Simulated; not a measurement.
# FH6PSi2: one molecule under many settings, part 2 of 2

Gaussian basis; the settings change from run to run. The steps go on from the part before.

## 9. RPA/cc-pVTZ-DK

Set apart from the defaults: charge -1, multiplicity 2, atoms shaken by 0.03 Å, a grid of angular degree 23, a point charge of 1.00 e beside it.

in.yaml reads:

```yaml
crystal:
  periodic: [false, false, false]
  atoms:
    - {symbol: F, position_ang: [-1.901860, 1.287916, -0.227574]}
    - {symbol: Si, position_ang: [-0.345597, 0.873389, -0.218158]}
    - {symbol: Si, position_ang: [-0.008193, -0.637532, 1.404820]}
    - {symbol: P, position_ang: [0.153951, 0.189001, -2.382973]}
    - {symbol: H, position_ang: [0.475395, 2.183705, 0.044152]}
    - {symbol: H, position_ang: [1.487694, -0.977382, 1.397558]}
    - {symbol: H, position_ang: [-0.380348, -0.111885, 2.792479]}
    - {symbol: H, position_ang: [-0.746198, -1.884880, 1.145311]}
    - {symbol: H, position_ang: [-0.149874, -1.103732, -2.018171]}
    - {symbol: H, position_ang: [1.510461, 0.123070, -1.869995]}
basis:
  gaussian: {orbitals: cc-pVTZ-DK, final_grid: {core_spheres: 8, valence_spheres: 7, degree: 23}, point_charges: [{charge: 1.00, position_ang: [4.239, -0.214, 0.840]}]}
total_charge: -1
magnetization: {spin_polarized: true, initial_magnetization: 1}
hamiltonian: {xc: {name: PBE}}
correlation: {method: rpa}
```

Started as:

```bash
$ dft run in.yaml --threads 2 --pin off --events-out ev --progress --plain --max-ram 4352MiB
```

The program printed:

```text
Functional definition: PBE
  name "PBE"
  cite "Perdew, Burke & Ernzerhof, Phys. Rev. Lett. 77, 3865 (1996) doi:10.1103/PhysRevLett.77.3865"
  parent pbe
  parameter kappa = 0.804
  parameter beta = 0.06672455060314922
  exchange = pbe_x(kappa = kappa, mu = beta*pi^2/3)
  correlation = pbe_c(beta = beta)
1241 factors; integrals over basis functions are off by at most 9.4e-4 eV
mean field evaluation 1: about -27902.8019 eV, gradient 2.4e1 eV
mean field evaluation 2: about -27902.7760 eV, gradient 2.4e1 eV
mean field evaluation 4: about -27906.9163 eV, gradient 5.4e0 eV
mean field evaluation 8: about -27907.1990 eV, gradient 5.5e-1 eV
mean field evaluation 16: about -27907.1975 eV, gradient 4.9e-3 eV
mean field evaluation 32: about -27906.9408 eV, gradient 2.7e0 eV
mean field evaluation 64: about -27907.2025 eV, gradient 5.2e-2 eV
a density is far from that of the atoms, so the factors are made again for it
1276 factors; integrals over basis functions are off by at most 8.9e-4 eV
mean field evaluation 96: about -27907.1972 eV, gradient 1.7e-6 eV
mean field evaluation 128: about -27906.7092 eV, gradient 4.3e0 eV
mean field evaluation 160: about -27907.0221 eV, gradient 3.0e0 eV
mean field -27907.19719861 eV, -1025.5705808713 hartree, gradient 9.6e-6 eV, S^2 0.752848; 11 other end points of the search recorded, 0 dependent functions left out
16 core orbitals not correlated: weight in the atoms' cores, before any rotation towards them, 1.000 or more for the frozen orbitals, at most 0.000 for the correlated occupied ones
reference -27857.73596778 eV, -1023.7529141642 hartree; 14, 13 occupied and 186, 187 virtual orbitals, 1276 factors
Total energy: -27890.59601195 eV, -1024.9604985143 hartree
Relativity: scalar
```

It took 39 s on 2 threads of Arm Neoverse V2, shared host; peak memory 0.62 GiB.

⟨S²⟩ 0.753.

## 10. B2GP-PLYP/cc-pVDZ

This run has coordinates scaled by 1.05.

in.yaml reads:

```yaml
crystal:
  periodic: [false, false, false]
  atoms:
    - {symbol: F, position_ang: [-2.022083, 1.395599, -0.246836]}
    - {symbol: Si, position_ang: [-0.383183, 0.984535, -0.250709]}
    - {symbol: Si, position_ang: [0.021388, -0.689917, 1.502022]}
    - {symbol: P, position_ang: [0.178139, 0.240867, -2.423200]}
    - {symbol: H, position_ang: [0.432546, 2.293623, 0.001293]}
    - {symbol: H, position_ang: [1.549190, -1.018362, 1.507673]}
    - {symbol: H, position_ang: [-0.396283, -0.178071, 2.917092]}
    - {symbol: H, position_ang: [-0.773579, -1.992239, 1.169053]}
    - {symbol: H, position_ang: [-0.130819, -1.192316, -2.146379]}
    - {symbol: H, position_ang: [1.612046, 0.102623, -2.026860]}
basis:
  gaussian: {orbitals: cc-pVDZ}
hamiltonian: {xc: {name: B2GP-PLYP}}
output: {forces: true}
```

Same command.

The program printed:

```text
Functional definition: B2GP-PLYP
  name "B2GP-PLYP"
  cite "Karton, Tarnopolsky, Lamère, Schatz & Martin, J. Phys. Chem. A 112, 12868 (2008) doi:10.1021/jp801805p"
  cite "Becke, Phys. Rev. A 38, 3098 (1988) doi:10.1103/PhysRevA.38.3098"
  cite "Lee, Yang & Parr, Phys. Rev. B 37, 785 (1988) doi:10.1103/PhysRevB.37.785"
  parameter a = 0.65
  parameter c = 0.36
  exchange = (1 - a)*b88_x + a*exact_x
  correlation = (1 - c)*lyp_c + c*(mp2_os + mp2_ss)
947 factors; integrals over basis functions are off by at most 1.1e-3 eV
mean field evaluation 1: about -27834.9996 eV, gradient 2.8e1 eV
mean field evaluation 2: about -27835.0327 eV, gradient 2.8e1 eV
mean field evaluation 4: about -27836.6477 eV, gradient 1.7e0 eV
mean field evaluation 8: about -27836.6644 eV, gradient 1.2e-1 eV
mean field evaluation 16: about -27836.6644 eV, gradient 9.8e-5 eV
mean field -27836.66444750 eV, -1022.9785500766 hartree, gradient 4.8e-6 eV, S^2 0.000000; 0 other end points of the search recorded, 0 dependent functions left out
16 core orbitals not correlated: weight in the atoms' cores, before any rotation towards them, 1.000 or more for the frozen orbitals, at most 0.000 for the correlated occupied ones
reference -27836.66458890 eV, -1022.9785552731 hartree; 13, 13 occupied and 69, 69 virtual orbitals, 947 factors
second order -16.26503471 eV of doubles, -0.00000000 eV of singles
the calculation of the forces begins
Total energy: -27842.52000139 eV, -1023.1937377134 hartree
Atom 0 at    -2.022083     1.395599    -0.246836 Å, force     0.954842    -0.240630    -0.001529 eV/Å
Atom 1 at    -0.383183     0.984535    -0.250709 Å, force     0.134428     0.205170     0.031652 eV/Å
Atom 2 at     0.021388    -0.689917     1.502022 Å, force     0.041246    -0.186930     0.143531 eV/Å
Atom 3 at     0.178139     0.240867    -2.423200 Å, force     0.622206    -0.910755     1.280026 eV/Å
Atom 4 at     0.432546     2.293623     0.001293 Å, force    -0.644363    -0.953262    -0.178509 eV/Å
Atom 5 at     1.549190    -1.018362     1.507673 Å, force    -1.124027     0.246394    -0.008731 eV/Å
Atom 6 at    -0.396283    -0.178071     2.917092 Å, force     0.309493    -0.367034    -1.059221 eV/Å
Atom 7 at    -0.773579    -1.992239     1.169053 Å, force     0.590748     0.970535     0.242510 eV/Å
Atom 8 at    -0.130819    -1.192316    -2.146379 Å, force     0.252082     1.144799    -0.176181 eV/Å
Atom 9 at     1.612046     0.102623    -2.026860 Å, force    -1.136653     0.091714    -0.273547 eV/Å
Dipole moment:     0.334283    -0.174379     0.098469 e Å
```

It took 5.5 s on 2 threads of Arm Neoverse V2, shared host.

Largest force 1.690 eV/Å, dipole 1.87 D.

## 11. The runs in one table

```
                level  charge  multiplicity              geometry  functions  energy (eV)   time
B2GP-PLYP/def2-mTZVPP       0             1               relaxed        135   -27845.318  3.5 s
       revPBE0/6-31G*       0             1                shaken         84   -27849.977  1.9 s
     wB97/def2-mTZVPP       0             1               relaxed        135   -27860.707   10 s
     CAM-B3LYP/STO-3G      -1             2                shaken         38   -27518.141  1.6 s
    CAM-B3LYP/cc-pVDZ       0             1               relaxed         98   -27859.374  1.9 s
    BHLYP/aug-cc-pVDZ       0             1               relaxed        158   -27859.614  3.4 s
    wB97/ANO-RCC-VTZP       0             1               relaxed        216   -27919.788   39 s
       RPA/cc-pVTZ-DK      -1             2  shaken, point charge        216   -27890.596   39 s
    B2GP-PLYP/cc-pVDZ       0             1                scaled         98   -27842.520  5.5 s
```

## 12. Summary of results

The summary covers parts 1 to 2.

| quantity | value |
| --- | --- |
| runs | 9 |
| quickest | CAM-B3LYP/STO-3G, 1.6 s |
| slowest | wB97/ANO-RCC-VTZP, 39 s |
| spread of total energies, same state and geometry | 74.5 eV |
| dipole, same state and geometry | 1.69 to 1.76 D |

wB97/ANO-RCC-VTZP took 24 times as long as CAM-B3LYP/STO-3G. The jobs differ in tasks and options as well as level. Total energies at one charge and spin differ by 74 eV between levels, so only differences within one level mean anything. Some of these runs are scalar-relativistic and others not, which shifts the totals of all-electron atoms past neon by eV; core potentials, where a basis has them, take the core out of the total altogether. At the PBE0-D4/def2-TZVP geometry and in the same state, runs without warnings or point charges leave forces up to 1.18 eV/Å (BHLYP/aug-cc-pVDZ), against 12.1 eV/Å where the atoms were moved.
